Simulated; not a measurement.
# C2H6Cl2S2Si: a spread of methods and bases, part 2 of 2

Gaussian basis; the settings change from run to run. Earlier steps stand in the parts before.

## Step 9: r2SCAN/cc-pVTZ

Options: atoms shaken by 0.15 Å.

Input file in.yaml:

```yaml
crystal:
  periodic: [false, false, false]
  atoms:
    - {symbol: C, position_ang: [-1.869804, 1.472589, 0.333616]}
    - {symbol: S, position_ang: [-0.177073, 0.857148, 0.931466]}
    - {symbol: Si, position_ang: [0.379184, 0.386162, -0.927746]}
    - {symbol: Cl, position_ang: [0.590728, 1.515676, -2.293216]}
    - {symbol: Cl, position_ang: [-1.241084, -0.662134, -1.648694]}
    - {symbol: S, position_ang: [2.053984, -0.597699, -1.125839]}
    - {symbol: C, position_ang: [1.868060, -2.043146, 0.367277]}
    - {symbol: H, position_ang: [-1.733570, 2.559087, -0.033589]}
    - {symbol: H, position_ang: [-1.954834, 1.997849, 1.486666]}
    - {symbol: H, position_ang: [-2.366658, 0.707176, 0.135990]}
    - {symbol: H, position_ang: [1.523550, -1.496135, 1.203421]}
    - {symbol: H, position_ang: [2.928337, -2.595528, 0.559879]}
    - {symbol: H, position_ang: [0.910115, -2.715415, -0.209674]}
basis:
  gaussian: {orbitals: cc-pVTZ}
hamiltonian: {xc: {name: r2SCAN}}
output: {forces: true}
```

Launch:

```bash
> dft run in.yaml --threads 2 --pin off --events-out ev --progress --plain --max-ram 32768MiB --backend cuda --devices 0, --max-vram 18GiB
```

Log, cut to the lines that bear on the results:

```text
Functional definition: r2SCAN
  name "r2SCAN"
  cite "Furness, Kaplan, Ning, Perdew & Sun, J. Phys. Chem. Lett. 11, 8208 (2020) doi:10.1021/acs.jpclett.0c02405"
  cite "Furness, Kaplan, Ning, Perdew & Sun, J. Phys. Chem. Lett. 11, 9248 (2020) doi:10.1021/acs.jpclett.0c03077"
  parent r2scan
[...]
2045 factors; their error is unknown
[...]
mean field -56763.36880060 eV, -2086.0153278289 hartree, gradient 3.9e-5 eV, S^2 0.000000; 0 other end points of the search recorded, 0 dependent functions left out
[...]
reference -56763.36881334 eV, -2086.0153282971 hartree; 49, 49 occupied and 265, 265 virtual orbitals, 2045 factors
Total energy: -56763.36881334 eV, -2086.0153282971 hartree
Atom 0 at    -1.869804     1.472589     0.333616 Å, force     6.485575    10.720823     7.217005 eV/Å
Atom 1 at    -0.177073     0.857148     0.931466 Å, force    -0.558830     0.896434     1.232068 eV/Å
[...]
Atom 3 at     0.590728     1.515676    -2.293216 Å, force     1.107644     7.245120    -6.955217 eV/Å
Atom 4 at    -1.241084    -0.662134    -1.648694 Å, force    -1.006971    -1.293879    -0.340688 eV/Å
Atom 5 at     2.053984    -0.597699    -1.125839 Å, force     3.704605    -3.813917     1.846324 eV/Å
Atom 6 at     1.868060    -2.043146     0.367277 Å, force    -0.321228    -1.875882    -3.901764 eV/Å
Atom 7 at    -1.733570     2.559087    -0.033589 Å, force    -0.586159    -2.494374    -1.098974 eV/Å
Atom 8 at    -1.954834     1.997849     1.486666 Å, force    -1.293645    -1.973321    -2.558199 eV/Å
Atom 9 at    -2.366658     0.707176     0.135990 Å, force    -5.039529    -5.748310    -2.121019 eV/Å
Atom 10 at     1.523550    -1.496135     1.203421 Å, force    -0.346965     0.326226     0.879191 eV/Å
Atom 11 at     2.928337    -2.595528     0.559879 Å, force    -2.805574     1.335631    -0.834760 eV/Å
Atom 12 at     0.910115    -2.715415    -0.209674 Å, force     3.257993     1.667986     2.224828 eV/Å
Dipole moment:    -0.099848     0.118448     0.391481 e Å
```

It took 8 s on 1 × H100 (card shared with other runs) with 2 threads of AMD EPYC 7R13, shared host; peak host memory 0.87 GiB.

Largest force 14.460 eV/Å, dipole 2.02 D.

## Step 10: wB97X/cc-pVTZ-DK

This run has unrestricted orbitals, atoms shaken by 0.08 Å.

Input file in.yaml:

```yaml
crystal:
  periodic: [false, false, false]
  atoms:
    - {symbol: C, position_ang: [-1.902801, 1.573033, 0.841688]}
    - {symbol: S, position_ang: [-0.168636, 1.115674, 1.114819]}
    - {symbol: Si, position_ang: [0.321373, 0.337073, -0.909239]}
    - {symbol: Cl, position_ang: [0.360096, 1.647490, -2.294733]}
    - {symbol: Cl, position_ang: [-1.117153, -1.231265, -1.421623]}
    - {symbol: S, position_ang: [1.971720, -0.456887, -0.895565]}
    - {symbol: C, position_ang: [1.906393, -1.898012, 0.375253]}
    - {symbol: H, position_ang: [-2.019815, 2.385264, 0.005872]}
    - {symbol: H, position_ang: [-2.079970, 2.038264, 1.620838]}
    - {symbol: H, position_ang: [-2.552557, 0.782051, 0.518612]}
    - {symbol: H, position_ang: [1.371921, -1.466113, 1.330580]}
    - {symbol: H, position_ang: [2.733660, -2.491675, 0.648145]}
    - {symbol: H, position_ang: [1.124591, -2.721256, 0.028922]}
basis:
  gaussian: {orbitals: cc-pVTZ-DK}
magnetization: {spin_polarized: true, initial_magnetization: 0}
hamiltonian: {xc: {name: wB97X}}
output: {forces: true}
```

Same command.

Log, cut to the lines that bear on the results:

```text
Functional definition: wB97X
  name "wB97X"
  cite "Chai & Head-Gordon, J. Chem. Phys. 128, 084106 (2008) doi:10.1063/1.2834918"
  cite "Becke, J. Chem. Phys. 107, 8554 (1997) doi:10.1063/1.475007"
[...]
  # The coefficients of nought are those of the uniform gas.
[...]
      + exact_x_lr(omega)
[...]
      + integral(e_c_pw_opposite_spin*poly(b97_u_opposite, 1, cos1, cos2, cos3, cos4))
2121 factors; their error is unknown
426 factors; integrals over basis functions are off by at most 1.3e-5 eV
[...]
mean field -56923.76724291 eV, -2091.9098618617 hartree, gradient 5.4e-5 eV, S^2 0.000000; 0 other end points of the search recorded, 0 dependent functions left out
[...]
reference -56923.76720575 eV, -2091.9098604959 hartree; 49, 49 occupied and 265, 265 virtual orbitals, 2121 factors
Total energy: -56923.76720575 eV, -2091.9098604959 hartree
Relativity: scalar
[...]
Atom 3 at     0.360096     1.647490    -2.294733 Å, force    -0.224947     2.435455    -2.371528 eV/Å
Atom 4 at    -1.117153    -1.231265    -1.421623 Å, force     0.460501     1.224562     0.366869 eV/Å
Atom 5 at     1.971720    -0.456887    -0.895565 Å, force     8.887212    -5.261685     0.992171 eV/Å
Atom 6 at     1.906393    -1.898012     0.375253 Å, force    -5.424995     0.231157     0.683646 eV/Å
Atom 7 at    -2.019815     2.385264     0.005872 Å, force     0.559710    -1.437752     1.316100 eV/Å
Atom 8 at    -2.079970     2.038264     1.620838 Å, force    -2.683188     3.982502     7.723221 eV/Å
Atom 9 at    -2.552557     0.782051     0.518612 Å, force    -0.198962    -0.568548     0.532111 eV/Å
Atom 10 at     1.371921    -1.466113     1.330580 Å, force     1.405264    -0.735862    -1.788730 eV/Å
Atom 11 at     2.733660    -2.491675     0.648145 Å, force     1.759940     0.356070    -0.220014 eV/Å
Atom 12 at     1.124591    -2.721256     0.028922 Å, force     1.493766     1.996031     0.182872 eV/Å
Dipole moment:     0.059913    -0.031058     0.242285 e Å
```

Wall time 14 s (1 × H100 (card shared with other runs) with 2 threads of AMD EPYC 7R13, shared host); peak host memory 1.2 GiB.

Largest force 10.376 eV/Å, dipole 1.21 D, ⟨S²⟩ 0.000.

## Step 11: All runs side by side

| level | charge | multiplicity | geometry | functions | energy (eV) | time |
| --- | --- | --- | --- | --- | --- | --- |
| r2SCAN0/STO-3G | 0 | 1 | shaken | 61 | -56134.687 | 3.4 s |
| PBE-QIDH/cc-pVDZ | 0 | 1 | relaxed | 148 | -56734.466 | 15 s |
| B3LYP5/cc-pVDZ | 0 | 1 | relaxed | 148 | -56762.065 | 20 s |
| wB97X/6-31G | 0 | 1 | relaxed | 95 | -56761.522 | 8.5 s |
| B2PLYP/def2-SVP | 0 | 1 | shaken | 148 | -56728.849 | 8 s |
| wB97X/def2-mTZVP | 0 | 1 | scaled | 166 | -56769.801 | 12 s |
| B97/x2c-TZVPPall | 0 | 1 | relaxed | 356 | -56918.957 | 13 s |
| r2SCAN/cc-pVTZ | 0 | 1 | shaken | 314 | -56763.369 | 8 s |
| wB97X/cc-pVTZ-DK | 0 | 1 | shaken | 314 | -56923.767 | 14 s |

## Step 12: What came out

The summary covers parts 1 to 2.

```
                                         quantity                  value
                                             runs                      9
                                         quickest  r2SCAN0/STO-3G, 3.4 s
                                          slowest   B3LYP5/cc-pVDZ, 20 s
spread of total energies, same state and geometry               184.5 eV
                  dipole, same state and geometry         2.14 to 3.11 D
```

**Reading.** B3LYP5/cc-pVDZ took 6 times as long as r2SCAN0/STO-3G. The jobs differ in tasks and options as well as level. The totals spread over 184 eV; they can't be compared across methods or bases. Some of these runs are scalar-relativistic and others not, which shifts the totals of all-electron atoms past neon by eV; core potentials, where a basis has them, take the core out of the total altogether. At the PBE0-D4/def2-TZVP geometry and in the same state, runs without warnings or point charges leave forces up to 2.28 eV/Å (wB97X/6-31G), against 17.8 eV/Å where the atoms were moved. At that geometry and state the dipole changes by 45 % between the lowest and highest value.
